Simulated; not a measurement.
# TiI3: a trial structure relaxed, part 2 of 3

Aim: relax TiI3 from this start, structure reported for this formula (P6_3/mcm, No. 193), and see where it ends.

DFT PBE, scalar-relativistic, plane waves, PAW.

**4. Variant: dr2_threshold 1.0e-05**

The input, input.yaml:

```yaml
crystal:
  lattice:
    - [7.9467120777, 0.0, 0.0]
    - [-3.9733560388, 6.8820545358, 0.0]
    - [0.0, 0.0, 6.5203655286]
  atoms:
    - { symbol: Ti, position: [0.0, 0.0, 0.0], spin: 0.26 }
    - { symbol: Ti, position: [0.0, 0.0, 0.5], spin: 0.26 }
    - { symbol: I, position: [0.2858841641, 0.0, 0.25] }
    - { symbol: I, position: [0.2858841641, 0.2858841641, 0.75] }
    - { symbol: I, position: [0.0, 0.2858841641, 0.25] }
    - { symbol: I, position: [0.7141158359, 0.0, 0.75] }
    - { symbol: I, position: [0.7141158359, 0.7141158359, 0.25] }
    - { symbol: I, position: [0.0, 0.7141158359, 0.75] }
basis:
  ecutwfc: 420
kpoints:
  mp_grid: { grid: [6, 6, 6] }
hamiltonian:
  xc: pbe
scf:
  occupations: { method: gaussian, width: 0.1 }
  convergence: { dr2_threshold: 1.0e-05 }
output:
  forces: true
  eigenvalues: true
  stress: true
magnetization:
  spin_polarized: true
```

The run is started by

```sh
$ dft run input.yaml --threads 1 --pin off --max-ram 2560MiB --backend cpu --events-out ev --progress --plain --runs-dir out
```

What it wrote:

```text
Warning: scf.convergence.dr2_threshold = 1e-5 eV is looser than this run's default, which is 1e-7 eV or tighter. The error in the forces grows as the threshold's square root, so leave the key out unless less accurate forces are enough
Warning: output.stress: scf.convergence.dr2_threshold = 1e-5 eV is looser than the 8e-10 eV advised for a printed stress (1e-10 eV for each atom of the cell: 8). What an SCF threshold leaves in a stress goes as its square root, and in the free energy as the threshold itself, and one threshold admits the most on a small cell: of the crystals measured, under no hybrid functional and no lock of the moments, on runs that ended without the residual-converged pass, on stresses that held no estimate of that error, the worst erred by over 100 MPa in a component at 1e-7 eV an atom and by under 5 at 1e-10. Set scf.convergence.dr2_threshold to 8e-10 eV or tighter. The threshold is an SCF's pass mark: one that does not reach it within its budget of iterations ends unconverged, or closes short of it on a stop that the run arms, and scf.convergence.dr2_threshold's page says what that costs each kind of run
Warning: RAYON_NUM_THREADS=1 ignored (pool sized by the plan → 1); use --threads N
Engine: dft, x86_64-unknown-linux-gnu
Pseudopotentials: kind: paw
Pseudopotential: Ti, paw, valence charge 12, recommended cutoff 420 eV (normal), Ti.paw
Pseudopotential: I, paw, valence charge 17, recommended cutoff 420 eV (normal), I.paw
Functional definition: PBE
  parameter kappa = 0.804
  parameter beta = 0.06672455060314922
  exchange = pbe_x(kappa = kappa, mu = beta*pi^2/3)
  correlation = pbe_c(beta = beta)
Crystal: 8 atoms, lattice volume = 356.597 Å³
Basis set: ecut = 420 eV, 6939 PW (Γ), exchange–correlation on 108×108×90 points (8 copies of the dense FFT grid, shifted against one another)
Bands: 76, of which v1, the nominal top of the filled ones, is band 63 counted from 1 (62 counted from 0)
Symmetry: 24 space group operations
Space group: P63/mcm (ITA 193), of the structure as read, at distance tolerance 7.1e-5 Å
Magnetic group: BNS 193.253 (UNI 1483), of the structure as read, at distance tolerance 7.1e-5 Å
k-points: 28 of 216
Non-local potential: Ti, projectors of the file, l = 0: 3, l = 1: 2, l = 2: 3, l = 3: 1
Non-local potential: I, projectors of the file, l = 0: 2, l = 1: 2, l = 2: 2, l = 3: 2
PAW form: soft (Blöchl's): semilocal exchange-correlation on the pseudo side does not see the compensation charge
PAW one-centre angular grid: Ti, 590 points (default); XC on 64 Gauss nodes
PAW one-centre angular grid: I, 590 points (default); XC on 64 Gauss nodes
Initial density: superposition of atomic densities (chi_scale 0.1, normalization cell, long waves kept (reshape's long-wave potential 0.07 eV rms))
Starting moments: Σ|m| = 0.52 μB on 2 of 8 sites
Initial wavefunctions: pseudopotential atomic-orbital guess
Functional: x = pbe(κ = 0.804, μ = 0.2195149727645171), c = pbe(β = 0.06672455060314922)
SCF iter   1: F=—  HF=-50086.167023 eV  |F-HF|=—  |Δ(HF+E_count)|=         —  Δρ=3.00e-2 (↑3.00e-2 ↓1.87e-2)  dr2=3.04e1  dr2_m=2.07e-1  M=1.021 μB ∫|m|=1.512 μB  β_m=0.30  ethr=3.10e-3  ⟨swp⟩=10.2  Hψ=21226  notcnv=0
Mixer restart at iter 1: flushing history
preconditioner: auto → none  [metal: Δε(μ)=0.034 eV  Ē_g=7.257 eV  σ=0.100 eV  W_gap=0.18  n_scr=70 (ndim 8)  ℏωp=13.9 eV  f_vac=0.264  D(μ)=8.80/eV (n_scr^D=58)  sad-step TF]
SCF iter   2: F=—  HF=-50085.645805 eV  |F-HF|=—  |Δ(HF+E_count)|=   5.21e-1  Δρ=1.72e-2 (↑1.72e-2 ↓1.25e-2)  dr2=1.53e1  dr2_m=5.59e-2  M=0.995 μB ∫|m|=1.360 μB  β_m=0.53  ethr=3.10e-3  ⟨swp⟩=3.2  Hψ=6906  notcnv=0  defer=224
SCF iter   3: F=—  HF=-50083.159776 eV  |F-HF|=—  |Δ(HF+E_count)|=    2.49e0  Δρ=1.00e-2 (↑1.00e-2 ↓7.70e-3)  dr2=3.88e0  dr2_m=9.48e-3  M=0.960 μB ∫|m|=1.048 μB  β_m=0.45  ethr=3.10e-3  ⟨swp⟩=4.9  Hψ=10313  notcnv=0  defer=223
SCF iter   4: F=—  HF=-50083.158677 eV  |F-HF|=—  |Δ(HF+E_count)|=   1.10e-3  Δρ=4.38e-3 (↑4.38e-3 ↓3.02e-3)  dr2=5.33e-1  dr2_m=2.52e-3  M=0.941 μB ∫|m|=1.056 μB  β_m=0.60  ethr=3.08e-3  ⟨swp⟩=3.1  Hψ=5816  notcnv=0  defer=224
SCF iter   5: F=—  HF=-50083.261565 eV  |F-HF|=—  |Δ(HF+E_count)|=   1.03e-1  Δρ=1.09e-3 (↑1.09e-3 ↓8.17e-4)  dr2=1.45e-2  dr2_m=2.50e-4  M=0.940 μB ∫|m|=1.075 μB  β_m=0.72  ethr=4.23e-4  ⟨swp⟩=3.1  Hψ=6234  notcnv=0  defer=224
SCF iter   6: F=—  HF=-50083.270685 eV  |F-HF|=—  |Δ(HF+E_count)|=   9.12e-3  Δρ=2.28e-4 (↑2.28e-4 ↓1.82e-4)  dr2=6.04e-4  dr2_m=9.36e-6  M=0.937 μB ∫|m|=1.075 μB  β_m=0.73  ethr=1.15e-5  ⟨swp⟩=2.2  Hψ=8429  notcnv=0  defer=224
SCF iter   7: F=—  HF=-50083.270699 eV  |F-HF|=—  |Δ(HF+E_count)|=   1.42e-5  Δρ=6.13e-5 (↑6.13e-5 ↓4.21e-5)  dr2=4.55e-6  dr2_m=6.88e-6  M=0.932 μB ∫|m|=1.068 μB  β_m=0.80  ethr=4.79e-7  ⟨swp⟩=2.0  Hψ=6066  notcnv=0  defer=224
SCF iter   8: F=—  HF=-50083.270700 eV  |F-HF|=—  |Δ(HF+E_count)|=   1.23e-6  Δρ=1.58e-5 (↑1.58e-5 ↓1.20e-5)  dr2=6.82e-7  dr2_m=4.20e-7  M=0.931 μB ∫|m|=1.067 μB  β_m=0.85  ethr=3.61e-9  ⟨swp⟩=2.8  Hψ=8140  notcnv=0  defer=224
SCF iter   9: F=—  HF=-50083.270700 eV  |F-HF|=—  |Δ(HF+E_count)|=   3.01e-7  Δρ=1.51e-5 (↑1.51e-5 ↓4.51e-6)  dr2=1.92e-6  dr2_m=1.41e-7  M=0.931 μB ∫|m|=1.066 μB  β_m=0.73  ethr=5.41e-10  ⟨swp⟩=14.7  Hψ=20327  notcnv=0
SCF iter  10: F=-50083.270700 eV  HF=-50083.270700 eV  |F-HF|=1.52e-8  |Δ(HF+E_count)|=   2.37e-7  Δρ=2.40e-6 (↑1.83e-6 ↓2.40e-6)  dr2=2.69e-8  dr2_m=8.92e-9  M=0.930 μB ∫|m|=1.066 μB  ethr=5.41e-10  ⟨swp⟩=4.6  Hψ=12420  notcnv=0
SCF 1 converged in 10 iterations: F = -50083.270700 eV  dr2 = 2.69e-8
Symmetry: 4 space group operations
k-points: 68 of 216
Initial density: read from a saved state, or passed on in memory by an earlier SCF of this step, an earlier step, the calling program or the single point that the run made first
Starting moments: Σ|m| = 0.52 μB on 2 of 8 sites; this step starts from the density that it was given
Initial wavefunctions: those read from a saved state, or passed on in memory by an earlier step or the calling program
iter 1 solved again at ethr=2.18e-11 eV; its pass at ethr=7.94e-7 eV (dr2=2.74e-8 eV) is discarded
SCF iter   1: F=—  HF=-50083.270700 eV  |F-HF|=—  |Δ(HF+E_count)|=         —  Δρ=2.41e-6 (↑1.82e-6 ↓2.41e-6)  dr2=2.77e-8  dr2_m=8.88e-9  M=0.930 μB ∫|m|=1.066 μB  ethr=2.18e-11  ⟨swp⟩=2.0  Hψ=48532  notcnv=0
preconditioner: auto → Resta (q_TF=auto, 2.294 Å⁻¹)  ε∞=4.4  [insulator: Δε(μ)=0.187 eV  Ē_g=7.567 eV  σ=0.100 eV  W_gap=0.56  n_scr=70 (ndim 8)  ℏωp=13.9 eV  f_vac=0.287  D(μ)=12.60/eV (n_scr^D=94)  ε∞_Penn≈4.4]
spin=Collinear: Resta preconditioning applied to the charge; magnetization (m = ρ↑ − ρ↓) channel mixes plain (no charge-response kernel on spin).
SCF iter   2: F=-50083.270699 eV  HF=-50083.270700 eV  |F-HF|=8.49e-7  |Δ(HF+E_count)|=   1.12e-7  Δρ=6.58e-6 (↑6.58e-6 ↓3.02e-6)  dr2=8.99e-7  dr2_m=1.21e-8  M=0.930 μB ∫|m|=1.066 μB  ethr=2.18e-11  ⟨swp⟩=2.0  Hψ=39054  notcnv=0
SCF 2 converged in 2 iterations: F = -50083.270699 eV  dr2 = 8.99e-7
SCF converged after 10 iterations
Magnetization: 0.9304 μB (63.4652 up, 62.5348 down)
Absolute magnetization: 1.0674 μB (∫|ρ↑−ρ↓|, with the PAW one-centre terms)
Spin contamination: 0.0086 ħ² per cell (⟨S²⟩ above its minimum at these occupations)
Per-site moments (μB) at R_I (Å): [(0.4147479578412552, 1.1534115923574537), (0.4147479578412554, 1.1534115923574537), (-0.00766795465926963, 1.1534115923574537), (-0.007667954659269502, 1.1534115923574537), (-0.007667954659269889, 1.1534115923574537), (-0.007667954659269872, 1.1534115923574537), (-0.007667954659269855, 1.1534115923574537), (-0.007667954659270178, 1.1534115923574537)]
Free energy (F): -50083.270700 eV
Harris-Foulkes:  -50083.270700 eV  (|F-HF|=1.52e-8)
Internal energy: -50083.207698 eV  (E = F + TS)
E sigma→0 (E₀):  -50083.239199 eV
Entropy (-TS):   -0.063003 eV (-7.875 meV/atom)
Fermi energy:    4.811558 eV
--- Per-component energies (eV) ---
  E_band       = -3030.459981
  E_kinetic    = 1671.781726
  E_local      = -18615.358846  (includes V_loc(G=0)·N_el)
  E_nonlocal   = -527.106361
  E_hartree    = 9145.960577
  E_xc         = -960.356327
  E_vxc        = -1011.317076  (∫ρ·V_xc dr)
  E_paw        = -30992.560609  (= ΣΔE_a)
  E_vpaw       = -2840.373539  (= ΣTr[D̂ρ^β])
  E_aug_tail   = 0.000133  (compensation charges beyond the density's cutoff)
  E_ewald      = -9805.567989
  E_smearing   = -0.063003  (= −TS)
  E_closure    = -0.000000  (closes the sum)
  Σ components = -50083.270700   (vs F -50083.270700, Δ=0.00e0)
--- Forces (eV/Å), atoms counted from 1 ---
  atom   1  Ti    -0.00000000     0.00000000     0.00000000
  atom   2  Ti     0.00000000     0.00000000    -0.00000000
  atom   3  I      0.00211938    -0.00000000    -0.00000000
  atom   4  I      0.00105969     0.00183544     0.00000000
  atom   5  I     -0.00105969     0.00183544    -0.00000000
  atom   6  I     -0.00211938     0.00000000     0.00000000
  atom   7  I     -0.00105969    -0.00183544     0.00000000
  atom   8  I      0.00105969    -0.00183544     0.00000000
  max |Σ_I F_I| component: 1.73e-18 eV/Å
--- Stress (GPa, compression-positive) ---
       -0.001367       0.000000       0.000000
        0.000000      -0.001367       0.000000
        0.000000       0.000000      -0.008348
  P = ⅓ Tr σ = -0.0037 GPa (-0.037 kbar)
--- Band table (eV; the first three rows and the last of 56) ---
  k-point 0 ↑: bands = ["-53.4815", "-53.4717", "-40.5824", "-40.5824", "-40.5818", "-40.5818", "-40.5815", "-40.5815", "-40.5782", "-40.5780", "-40.5773", "-40.5773", "-40.5770", "-40.5770", "-40.5235", "-40.5235", "-40.5235", "-40.5235", "-40.5227", "-40.5225", "-40.5036", "-40.5033", "-40.5033", "-40.5024", "-40.5024", "-40.5019", "-40.4930", "-40.4929", "-40.4929", "-40.4928", "-40.4928", "-40.4927", "-29.8196", "-29.8196", "-29.8034", "-29.8034", "-29.6070", "-29.4839", "-8.8069", "-8.1333", "-8.1333", "-8.0047", "-7.9854", "-7.9854", "-0.4159", "-0.1722", "0.7294", "0.7294", "0.9760", "1.3091", "1.3091", "1.5208", "1.5208", "1.6820", "1.6820", "1.8522", "1.8522", "2.0272", "2.9629", "2.9629", "3.1523", "3.3989", "3.8381", "4.8899", "4.8899", "5.0439", "5.0439", "5.8814", "5.8814", "5.9684", "6.6098", "6.6098", "8.1653", "8.5490", "9.1773", "10.3538"]
  k-point 1 ↑: bands = ["-53.4808", "-53.4723", "-40.5824", "-40.5824", "-40.5819", "-40.5818", "-40.5815", "-40.5815", "-40.5782", "-40.5780", "-40.5773", "-40.5773", "-40.5770", "-40.5770", "-40.5235", "-40.5235", "-40.5235", "-40.5235", "-40.5226", "-40.5225", "-40.5035", "-40.5032", "-40.5032", "-40.5025", "-40.5025", "-40.5020", "-40.4930", "-40.4929", "-40.4929", "-40.4928", "-40.4928", "-40.4927", "-29.8185", "-29.8185", "-29.8045", "-29.8045", "-29.5989", "-29.4923", "-8.7602", "-8.1230", "-8.1230", "-8.0674", "-7.9948", "-7.9948", "-0.3474", "-0.0346", "0.6773", "0.6773", "0.9101", "1.2264", "1.2264", "1.3052", "1.3052", "1.8160", "1.8160", "2.0840", "2.0840", "2.0876", "2.9346", "3.0263", "3.0263", "3.0557", "4.1173", "4.8709", "4.8709", "5.0310", "5.0310", "5.8050", "5.9840", "5.9840", "6.6210", "6.6210", "8.4485", "8.6173", "9.4262", "10.5515"]
  k-point 2 ↑: bands = ["-53.4790", "-53.4741", "-40.5822", "-40.5822", "-40.5819", "-40.5819", "-40.5817", "-40.5817", "-40.5781", "-40.5780", "-40.5772", "-40.5772", "-40.5771", "-40.5771", "-40.5235", "-40.5235", "-40.5235", "-40.5235", "-40.5226", "-40.5225", "-40.5032", "-40.5031", "-40.5031", "-40.5027", "-40.5027", "-40.5023", "-40.4930", "-40.4929", "-40.4929", "-40.4928", "-40.4928", "-40.4928", "-29.8156", "-29.8156", "-29.8075", "-29.8075", "-29.5765", "-29.5149", "-8.6285", "-8.2307", "-8.0950", "-8.0950", "-8.0209", "-8.0209", "-0.1580", "0.2076", "0.6176", "0.6176", "0.8912", "0.8912", "0.8912", "1.3966", "1.3966", "1.7573", "1.7573", "2.1621", "2.2610", "2.5342", "2.5342", "2.8129", "3.1030", "3.1030", "4.4990", "4.8420", "4.8420", "4.9795", "4.9795", "5.4075", "6.2516", "6.2516", "6.6232", "6.6232", "8.8817", "9.0424", "9.9289", "10.2856"]
  k-point 27 ↓: bands = ["-53.0589", "-53.0589", "-40.5832", "-40.5832", "-40.5832", "-40.5832", "-40.5832", "-40.5832", "-40.5797", "-40.5797", "-40.5789", "-40.5789", "-40.5789", "-40.5789", "-40.5253", "-40.5253", "-40.5253", "-40.5253", "-40.5243", "-40.5243", "-40.5042", "-40.5042", "-40.5042", "-40.5042", "-40.5041", "-40.5041", "-40.4945", "-40.4945", "-40.4944", "-40.4944", "-40.4944", "-40.4944", "-29.3837", "-29.3837", "-29.3837", "-29.3837", "-29.1506", "-29.1506", "-8.3955", "-8.3955", "-8.0878", "-8.0878", "-8.0878", "-8.0878", "0.1066", "0.1066", "0.7734", "0.7734", "0.7734", "0.7734", "1.4864", "1.4864", "1.4864", "1.4864", "1.6261", "1.6261", "2.8448", "2.8448", "2.8448", "2.8448", "2.8652", "2.8652", "5.3036", "5.3036", "5.3036", "5.3036", "5.4379", "5.4379", "6.4350", "6.4350", "6.4350", "6.4350", "8.8413", "8.8413", "9.8435", "9.8435"]
```

Wall time 3.3 min (1 thread of Intel Xeon Platinum 8488C (Sapphire Rapids), shared host); peak memory 2.1 GiB.

```tsv
run	ending	energy change	pressure (GPa)	gap (eV)	abs. moment (μB)	force (eV/Å)	cycles	time
step 3	converged	0	0.0	0.00	1.07	0.00	-	15 min
variant	converged	0.0 meV/atom	0.0	0.00	1.07	0.00	10	3.3 min
```

Same state: the changed convergence setting leaves the energy within 0.5 meV/atom.

[end of part 2 of 3]
